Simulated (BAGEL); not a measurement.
**SO2F2 (sulfuryl fluoride): HF/6-311+G(d,p) (density fitting with qzvpp-jkfit)**

What is the electronic atomisation energy of SO2F2 (sulfuryl fluoride) at HF/6-311+G** (density fitting with qzvpp-jkfit)? 

The results are computed with BAGEL 1.2.2.

14 further runs of the same task are left out: 2 that didn't finish, 12 set aside as unsound or not needed.

**Measured values to compare with.**

From NIST CCCBDB, for the gas: dipole moment 1.12 D.

The results are compared with them further down.

## Step 1: The structure to begin with

SO2F2: 5 atoms, total charge 0, spin state singlet. As SMILES, `O=S(=O)(F)F`. The shape is that of a PBE0-D4/def2-TZVP optimisation.

Bond lengths: O1–S2 1.404 Å, S2–O3 1.404 Å, S2–F4 1.539 Å, S2–F5 1.539 Å. Angles: O1–S2–O3 124.9°, O1–S2–F4 108.1°, O1–S2–F5 108.1°, O3–S2–F4 108.1°, O3–S2–F5 108.1°, F4–S2–F5 95.6°.

## Step 2: The energy at HF/6-311+G(d,p) (density fitting with qzvpp-jkfit)

File hf.json:

```json
{ "bagel" : [

{
  "title" : "molecule",
  "basis" : "6-311+gss.json",
  "df_basis" : "qzvpp-jkfit",
  "angstrom" : true,
  "geometry" : [
    { "atom" : "O", "xyz" : [      -0.388200,      -0.151100,       1.421700 ] },
    { "atom" : "S", "xyz" : [       0.070900,      -0.096900,       0.095900 ] },
    { "atom" : "O", "xyz" : [       1.129600,      -0.862200,      -0.418700 ] },
    { "atom" : "F", "xyz" : [      -1.140900,      -0.267600,      -0.837400 ] },
    { "atom" : "F", "xyz" : [       0.328600,       1.377800,      -0.261400 ] }
  ]
},

{ "title" : "hf" },

{ "title" : "print", "file" : "orbitals.molden", "orbitals" : true }

]}
```

The basis set 6-311+G** is read from a file made from the Basis Set Exchange's data (not shown).

Command:

```
BAGEL_NUM_THREADS=1 BAGEL hf.json > hf.out
```

Standard output:

```text
* using 1 threads per process

  ===============================================================
  ===============================================================

  *** Geometry ***

  { "atom" : "O", "xyz" : [     -0.733592,     -0.285538,      2.686624 ] },
  { "atom" : "S", "xyz" : [      0.133982,     -0.183114,      0.181225 ] },
  { "atom" : "O", "xyz" : [      2.134635,     -1.629322,     -0.791228 ] },
  { "atom" : "F", "xyz" : [     -2.155989,     -0.505691,     -1.582457 ] },
  { "atom" : "F", "xyz" : [      0.620964,      2.603665,     -0.493974 ] },

  Number of auxiliary basis functions:      436

  Since a DF basis is specified, we compute 2- and 3-index integrals:
    o Being stored without compression. Storage requirement is 0.049 GB

  Number of basis functions:      118
  Number of electrons      :       50

    * METHOD: MOLECULE                             0.34

  *** RHF ***

  === Nuclear Repulsion ===
   291.8360811508

      * DIIS with orbital gradients will be used.

  === RHF iteration (6-311+gss.json) ===
      0       -745.68551394          0.03107120           0.12
      1       -745.93226852          0.02229288           0.11
      2       -746.12821354          0.00151645           0.11
      3       -746.12954507          0.00070576           0.11
      4       -746.12984732          0.00016979           0.13
      5       -746.12986627          0.00004887           0.11
      6       -746.12986923          0.00001759           0.11
      7       -746.12986958          0.00000415           0.11
      8       -746.12986959          0.00000178           0.16
      9       -746.12986959          0.00000046           0.16
     10       -746.12986959          0.00000020           0.14
     11       -746.12986959          0.00000006           0.14
     12       -746.12986959          0.00000002           0.15
     13       -746.12986959          0.00000000           0.11
    * SCF iteration converged.

    * Permanent dipole moment:
           (    0.197386,    -0.269714,     0.267218) a.u.

    * METHOD: HF                                   2.02

    * METHOD: PRINT                                0.03

  ===============================================================
```

Wall time 2.7 s (1 thread of Intel Xeon Platinum 8259CL at 2.50GHz (Skylake/Cascade Lake), shared host); peak memory 0.14 GiB.

## Step 3: The F atom

File input.json:

```json
{ "bagel" : [

{
  "title" : "molecule",
  "basis" : "6-311+gss.json",
  "df_basis" : "qzvpp-jkfit",
  "angstrom" : true,
  "geometry" : [
    { "atom" : "F", "xyz" : [    0.000000,    0.000000,    0.000000 ] }
  ]
},
{ "title" : "uhf", "nopen" : 1 },
{ "title" : "print", "file" : "orbitals.molden", "orbitals" : true }

]}
```

The basis set 6-311+G** is read from a file made from the Basis Set Exchange's data (not shown).

Run the same way, it converges to -99.39989 Eh (log not shown).

## Step 4: The O atom at the same level

File input.json:

```json
{ "bagel" : [

{
  "title" : "molecule",
  "basis" : "6-311+gss.json",
  "df_basis" : "qzvpp-jkfit",
  "angstrom" : true,
  "geometry" : [
    { "atom" : "O", "xyz" : [    0.000000,    0.000000,    0.000000 ] }
  ]
},
{ "title" : "uhf", "nopen" : 2 },
{ "title" : "print", "file" : "orbitals.molden", "orbitals" : true }

]}
```

The basis set 6-311+G** is read from a file made from the Basis Set Exchange's data (not shown).

Run the same way, it converges to -74.80739 Eh (log not shown).

## Step 5: The S atom

File job.json:

```json
{ "bagel": [

{
  "title": "molecule",
  "basis": "6-311+gss.json",
  "df_basis": "qzvpp-jkfit",
  "angstrom": true,
  "geometry": [
    { "atom": "S", "xyz": [       0.000000,       0.000000,       0.000000 ] }
  ]
},

{ "title": "uhf", "nopen": 2 },

{ "title": "print", "file": "orbitals.molden", "orbitals": true }

]}
```

The basis set 6-311+G** is read from a file made from the Basis Set Exchange's data (not shown).

Run the same way, it converges to -397.49971 Eh (log not shown).

## Step 6: Outcome

At HF/6-311+G** (density fitting with qzvpp-jkfit):

| quantity | value |
| --- | --- |
| molecule: total energy | -746.12987 Eh |
| molecule: dipole moment | 1.09 D |
| molecule: HOMO energy | -15.24 eV |
| molecule: LUMO energy | 1.68 eV |
| molecule: HOMO–LUMO gap | 16.92 eV |
| F atom: total energy | -99.39989 Eh |
| F atom: dipole moment | 0.00 D |
| F atom: ⟨S²⟩ | 0.753 |
| O atom: total energy | -74.80739 Eh |
| O atom: dipole moment | 0.00 D |
| O atom: ⟨S²⟩ | 2.008 |
| S atom: total energy | -397.49971 Eh |
| S atom: dipole moment | 0.00 D |
| S atom: ⟨S²⟩ | 2.006 |
| electronic atomisation energy | 5.866 eV |

What this shows: Taking the molecule apart into free atoms costs 5.87 eV (135 kcal/mol), before zero-point energy and without spin-orbit coupling. Hartree–Fock lacks the correlation of the bonding pairs, which as a rule makes this value much too low; in minimal bases other errors can mask that. At HF/6-311+G**: Experiment gives 1.12 D for the dipole moment (NIST CCCBDB), so the computed value is 0.03 D (2.9 %) too low.
